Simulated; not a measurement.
# C₃H₇NSi: one molecule under many settings, part 2 of 2

Gaussian basis; the settings change from run to run. The steps go on from the part before.

### Step 8. revPBE/def2-TZVPD

Options: unrestricted orbitals, atoms shaken by 0.03 Å, density fitting with def2-universal-jkfit, finite nuclei, D3(BJ) dispersion.

The input, in.yaml:

```yaml
crystal:
  periodic: [false, false, false]
  atoms:
    - {symbol: C, position_ang: [-1.133523, 2.035427, -0.156779]}
    - {symbol: C, position_ang: [-0.642281, 0.865797, 0.070207]}
    - {symbol: C, position_ang: [-0.170621, -0.403009, 0.238767]}
    - {symbol: N, position_ang: [-0.821563, -1.440957, 0.781101]}
    - {symbol: Si, position_ang: [1.455133, -0.648451, -0.638459]}
    - {symbol: H, position_ang: [-1.028781, 2.847739, 0.553396]}
    - {symbol: H, position_ang: [-1.764494, 2.258335, -1.054790]}
    - {symbol: H, position_ang: [-0.190988, -2.028919, 1.342984]}
    - {symbol: H, position_ang: [-1.683485, -1.161953, 1.319989]}
    - {symbol: H, position_ang: [2.409679, -1.365999, 0.351802]}
    - {symbol: H, position_ang: [1.369749, -1.612399, -1.727696]}
    - {symbol: H, position_ang: [2.114126, 0.607236, -1.006956]}
basis:
  gaussian: {orbitals: def2-TZVPD, fitting: {mean_field: def2-universal-jkfit}, nuclear_model: gaussian}
magnetization: {spin_polarized: true, initial_magnetization: 0}
hamiltonian: {xc: {name: revPBE}, dispersion: d3bj}
output: {forces: true}
```

On the command line:

```sh
$ dft run in.yaml --threads 4 --pin off --events-out ev --progress --plain --max-ram 10444MiB
```

Output:

```text
Functional definition: revPBE
  name "revPBE"
  cite "Zhang & Yang, Phys. Rev. Lett. 80, 890 (1998) doi:10.1103/PhysRevLett.80.890"
  cite "Perdew, Burke & Ernzerhof, Phys. Rev. Lett. 77, 3865 (1996) doi:10.1103/PhysRevLett.77.3865"
  parameter kappa = 1.245
  parameter beta = 0.06672455060314922
  exchange = pbe_x(kappa = kappa, mu = beta*pi^2/3)
  correlation = pbe_c(beta = beta)
556 factors; integrals over basis functions are off by at most 6.6e-1 eV
mean field evaluation 1: about -12576.8174 eV, gradient 5.3e1 eV
mean field evaluation 2: about -12542.2454 eV, gradient 9.3e1 eV
mean field evaluation 4: about -12588.7145 eV, gradient 1.4e1 eV
mean field evaluation 8: about -12589.6509 eV, gradient 3.4e-1 eV
mean field evaluation 16: about -12589.6514 eV, gradient 2.3e-5 eV
mean field -12589.65143041 eV, -462.6611564954 hartree, gradient 2.3e-5 eV, S^2 0.000000; 0 other end points of the search recorded, 0 dependent functions left out
the calculation of the forces begins
reference -12589.65150146 eV, -462.6611591066 hartree; 23, 23 occupied and 231, 231 virtual orbitals, 556 factors
Total energy: -12590.29483969 eV, -462.6848013503 hartree
Atom 0 at    -1.133523     2.035427    -0.156779 Å, force    -1.117530     1.259410    -0.907819 eV/Å
Atom 1 at    -0.642281     0.865797     0.070207 Å, force     0.889441    -3.245586     0.602190 eV/Å
Atom 2 at    -0.170621    -0.403009     0.238767 Å, force     0.617635     4.379947    -1.832223 eV/Å
Atom 3 at    -0.821563    -1.440957     0.781101 Å, force    -1.915301    -1.847832     2.057108 eV/Å
Atom 4 at     1.455133    -0.648451    -0.638459 Å, force     1.001824    -0.716256     1.297304 eV/Å
Atom 5 at    -1.028781     2.847739     0.553396 Å, force     0.155640     0.404236     0.189405 eV/Å
Atom 6 at    -1.764494     2.258335    -1.054790 Å, force     0.402576    -0.132613     0.478883 eV/Å
Atom 7 at    -0.190988    -2.028919     1.342984 Å, force    -0.492228    -0.020499    -0.092329 eV/Å
Atom 8 at    -1.683485    -1.161953     1.319989 Å, force     1.022908    -0.518038    -0.532016 eV/Å
Atom 9 at     2.409679    -1.365999     0.351802 Å, force    -0.369421     0.313614    -0.317852 eV/Å
Atom 10 at     1.369749    -1.612399    -1.727696 Å, force    -0.192890    -0.317734    -0.723933 eV/Å
Atom 11 at     2.114126     0.607236    -1.006956 Å, force    -0.002653     0.441351    -0.218718 eV/Å
Dipole moment:    -0.173279    -0.045790     0.243594 e Å
```

It took 1.4 s on 4 threads of AMD EPYC 9R45, shared host; peak memory 0.43 GiB.

Largest force 4.788 eV/Å, dipole 1.45 D, ⟨S²⟩ 0.000.

### Step 9. B97/def2-mTZVP

This run has charge +1, multiplicity 2, atoms shaken by 0.08 Å.

The input, in.yaml:

```yaml
crystal:
  periodic: [false, false, false]
  atoms:
    - {symbol: C, position_ang: [-0.943137, 2.057796, -0.129513]}
    - {symbol: C, position_ang: [-0.719017, 0.833243, -0.037350]}
    - {symbol: C, position_ang: [-0.178054, -0.464255, 0.108378]}
    - {symbol: N, position_ang: [-0.835945, -1.608980, 0.806405]}
    - {symbol: Si, position_ang: [1.366128, -0.512917, -0.523027]}
    - {symbol: H, position_ang: [-0.983722, 2.863039, 0.462012]}
    - {symbol: H, position_ang: [-1.773188, 2.165107, -1.024050]}
    - {symbol: H, position_ang: [-0.033032, -1.987499, 1.306016]}
    - {symbol: H, position_ang: [-1.595840, -1.186161, 1.273537]}
    - {symbol: H, position_ang: [2.386656, -1.297427, 0.231087]}
    - {symbol: H, position_ang: [1.283833, -1.485798, -1.747588]}
    - {symbol: H, position_ang: [2.095973, 0.628235, -0.999016]}
basis:
  gaussian: {orbitals: def2-mTZVP}
total_charge: 1
magnetization: {spin_polarized: true, initial_magnetization: 1}
hamiltonian: {xc: {name: B97}}
```

Launched as before.

Output:

```text
Functional definition: B97
  name "B97"
  cite "Becke, J. Chem. Phys. 107, 8554 (1997) doi:10.1063/1.475007"
  parameter cx = 0.1943
  parameter cx0 = 0.8094
  parameter cx1 = 0.5073
  parameter cx2 = 0.7481
  parameter css0 = 0.1737
  parameter css1 = 2.3487
  parameter css2 = -2.4868
  parameter cos0 = 0.9454
  parameter cos1 = 0.7471
  parameter cos2 = -4.5961
  exchange = spin_sum(e_x_unif_s*poly(b97_u_x, cx0, cx1, cx2)) + cx*exact_x
  correlation = spin_sum(e_c_pw_same_spin*poly(b97_u_same, css0, css1, css2))
      + integral(e_c_pw_opposite_spin*poly(b97_u_opposite, cos0, cos1, cos2))
1221 factors; their error is unknown
mean field evaluation 1: about -12561.9544 eV, gradient 5.8e1 eV
mean field evaluation 2: about -12524.8387 eV, gradient 9.4e1 eV
mean field evaluation 4: about -12577.6852 eV, gradient 1.6e1 eV
mean field evaluation 8: about -12578.9265 eV, gradient 2.5e-1 eV
mean field evaluation 16: about -12578.9639 eV, gradient 2.5e-3 eV
mean field -12578.96385532 eV, -462.2683953549 hartree, gradient 4.7e-5 eV, S^2 0.756313; 0 other end points of the search recorded, 0 dependent functions left out
reference -12578.96388482 eV, -462.2683964392 hartree; 23, 22 occupied and 96, 97 virtual orbitals, 1221 factors
Total energy: -12578.96388482 eV, -462.2683964392 hartree
```

Wall time 1.8 s (4 threads of AMD EPYC 9R45, shared host); peak memory 0.46 GiB.

⟨S²⟩ 0.756.

### Step 10. wB97M-V/STO-3G

The input, in.yaml:

```yaml
crystal:
  periodic: [false, false, false]
  atoms:
    - {symbol: C, position_ang: [-1.136774, 2.034079, -0.145762]}
    - {symbol: C, position_ang: [-0.660175, 0.837932, 0.050942]}
    - {symbol: C, position_ang: [-0.155128, -0.361439, 0.191655]}
    - {symbol: N, position_ang: [-0.816243, -1.450111, 0.783917]}
    - {symbol: Si, position_ang: [1.508177, -0.675440, -0.608245]}
    - {symbol: H, position_ang: [-0.949989, 2.844212, 0.554513]}
    - {symbol: H, position_ang: [-1.743849, 2.268855, -1.016716]}
    - {symbol: H, position_ang: [-0.206847, -2.047060, 1.323356]}
    - {symbol: H, position_ang: [-1.629353, -1.188374, 1.323148]}
    - {symbol: H, position_ang: [2.392751, -1.363481, 0.375873]}
    - {symbol: H, position_ang: [1.366000, -1.570962, -1.786673]}
    - {symbol: H, position_ang: [2.108431, 0.616690, -1.011907]}
basis:
  gaussian: {orbitals: STO-3G}
hamiltonian: {xc: {name: wB97M-V}}
output: {forces: true}
```

Launched as before.

Output:

```text
Functional definition: wB97M-V
  name "wB97M-V"
  cite "Mardirossian & Head-Gordon, J. Chem. Phys. 144, 214110 (2016) doi:10.1063/1.4952647"
  cite "Becke, J. Chem. Phys. 107, 8554 (1997) doi:10.1063/1.475007"
  cite "Vydrov & Van Voorhis, J. Chem. Phys. 133, 244103 (2010) doi:10.1063/1.3521275"
  # Of w^i u^j: cxij and so on, Table III.
  parameter omega = 0.3/bohr
  parameter cx = 0.15
  parameter cx01 = 1.007
  parameter cx10 = 0.259
  parameter css00 = 0.443
  parameter css04 = -1.437
  parameter css10 = -4.535
  parameter css20 = -3.390
  parameter css43 = 4.278
  parameter cos00 = 1.000
  parameter cos10 = 1.358
  parameter cos20 = 2.924
  parameter cos21 = -8.812
  parameter cos60 = -1.390
  parameter cos61 = 9.142
  parameter b = 6.0
  parameter c = 0.01
  gx(w, u) = 1 - cx + cx01*u + cx10*w
  gss(w, u) = css00 + css04*u^4 + css10*w + css20*w^2 + css43*w^4*u^3
  gos(w, u) = cos00 + cos10*w + (cos20 + cos21*u)*w^2 + (cos60 + cos61*u)*w^6
  exchange = spin_sum(e_x_unif_sr(omega)*gx(b97_w, b97_u_x)) + cx*exact_x_sr(omega) + exact_x_lr(omega)
  correlation = spin_sum(e_c_pw_mod_same_spin*gss(b97_w, b97_u_same))
      + integral(e_c_pw_mod_opposite_spin*gos(b97_w_opposite, b97_u_opposite)) + vv10(b, c)
470 factors; integrals over basis functions are off by at most 3.7e-5 eV
193 factors; integrals over basis functions are off by at most 3.0e-6 eV
mean field evaluation 1: about -12439.4360 eV, gradient 1.6e1 eV
mean field evaluation 2: about -12440.1872 eV, gradient 8.5e0 eV
mean field evaluation 4: about -12440.3867 eV, gradient 7.2e-1 eV
mean field evaluation 8: about -12440.2911 eV, gradient 2.1e-2 eV
mean field -12440.29112890 eV, -457.1722666548 hartree, gradient 7.6e-5 eV, S^2 0.000000; 0 other end points of the search recorded, 0 dependent functions left out
the calculation of the forces begins
reference -12440.29116161 eV, -457.1722678568 hartree; 23, 23 occupied and 13, 13 virtual orbitals, 470 factors
Total energy: -12440.29116161 eV, -457.1722678568 hartree
Atom 0 at    -1.136774     2.034079    -0.145762 Å, force     0.055370    -0.152539     0.039167 eV/Å
Atom 1 at    -0.660175     0.837932     0.050942 Å, force    -0.335592     0.086506     0.111883 eV/Å
Atom 2 at    -0.155128    -0.361439     0.191655 Å, force     1.409862     1.048978    -0.898636 eV/Å
Atom 3 at    -0.816243    -1.450111     0.783917 Å, force    -0.638333    -0.859195    -1.200025 eV/Å
Atom 4 at     1.508177    -0.675440    -0.608245 Å, force     1.093244    -0.544981    -0.288437 eV/Å
Atom 5 at    -0.949989     2.844212     0.554513 Å, force     0.011542     0.375654     0.166127 eV/Å
Atom 6 at    -1.743849     2.268855    -1.016716 Å, force    -0.230658     0.205979    -0.264480 eV/Å
Atom 7 at    -0.206847    -2.047060     1.323356 Å, force     0.996337    -0.988796     0.985657 eV/Å
Atom 8 at    -1.629353    -1.188374     1.323148 Å, force    -1.272326     0.432972     0.967721 eV/Å
Atom 9 at     2.392751    -1.363481     0.375873 Å, force    -0.716645     0.609234    -0.802056 eV/Å
Atom 10 at     1.366000    -1.570962    -1.786673 Å, force     0.079150     0.751297     0.890899 eV/Å
Atom 11 at     2.108431     0.616690    -1.011907 Å, force    -0.451952    -0.965109     0.292179 eV/Å
Dipole moment:     0.119547    -0.123066     0.243449 e Å
```

Run time: 0.85 s. Hardware: 4 threads of AMD EPYC 9R45, shared host.

Largest force 1.974 eV/Å, dipole 1.43 D.

### Step 11. All runs side by side

```csv
level,charge,multiplicity,geometry,functions,energy (eV),time
HSE06/STO-3G,0,1,"relaxed, point charge",36,-12431.580,0.25 s
PBE/aug-cc-pVTZ,0,1,relaxed,395,-12582.637,1.5 s
B2GP-PLYP/def2-TZVP,0,1,relaxed,203,-12583.063,2.5 s
B3LYP5/def2-TZVPD,0,1,scaled,254,-12588.381,1.1 s
r2SCAN0/aug-cc-pVTZ,1,2,scaled,395,-12579.716,10 s
revPBE0/pcseg-2,0,1,shaken,252,-12589.634,1.1 s
revPBE/def2-TZVPD,0,1,shaken,254,-12590.295,1.4 s
B97/def2-mTZVP,1,2,shaken,119,-12578.964,1.8 s
wB97M-V/STO-3G,0,1,relaxed,36,-12440.291,0.85 s
```

### Step 12. What came out

The summary covers parts 1 to 2.

| quantity | value |
| --- | --- |
| runs | 9 |
| quickest | HSE06/STO-3G, 0.25 s |
| slowest | r2SCAN0/aug-cc-pVTZ, 10 s |
| spread of total energies, same state and geometry | 142.8 eV |
| dipole, same state and geometry | 1.25 to 1.43 D |

**Reading.** r2SCAN0/aug-cc-pVTZ took 40 times as long as HSE06/STO-3G. The jobs differ in tasks and options as well as level. Total energies at one charge and spin differ by 143 eV between levels, so only differences within one level mean anything. At the PBE0-D4/def2-TZVP geometry and in the same state, runs without warnings or point charges leave forces up to 1.97 eV/Å (wB97M-V/STO-3G), against 4.8 eV/Å where the atoms were moved. At that geometry and state the dipole changes by 15 % between the lowest and highest value.
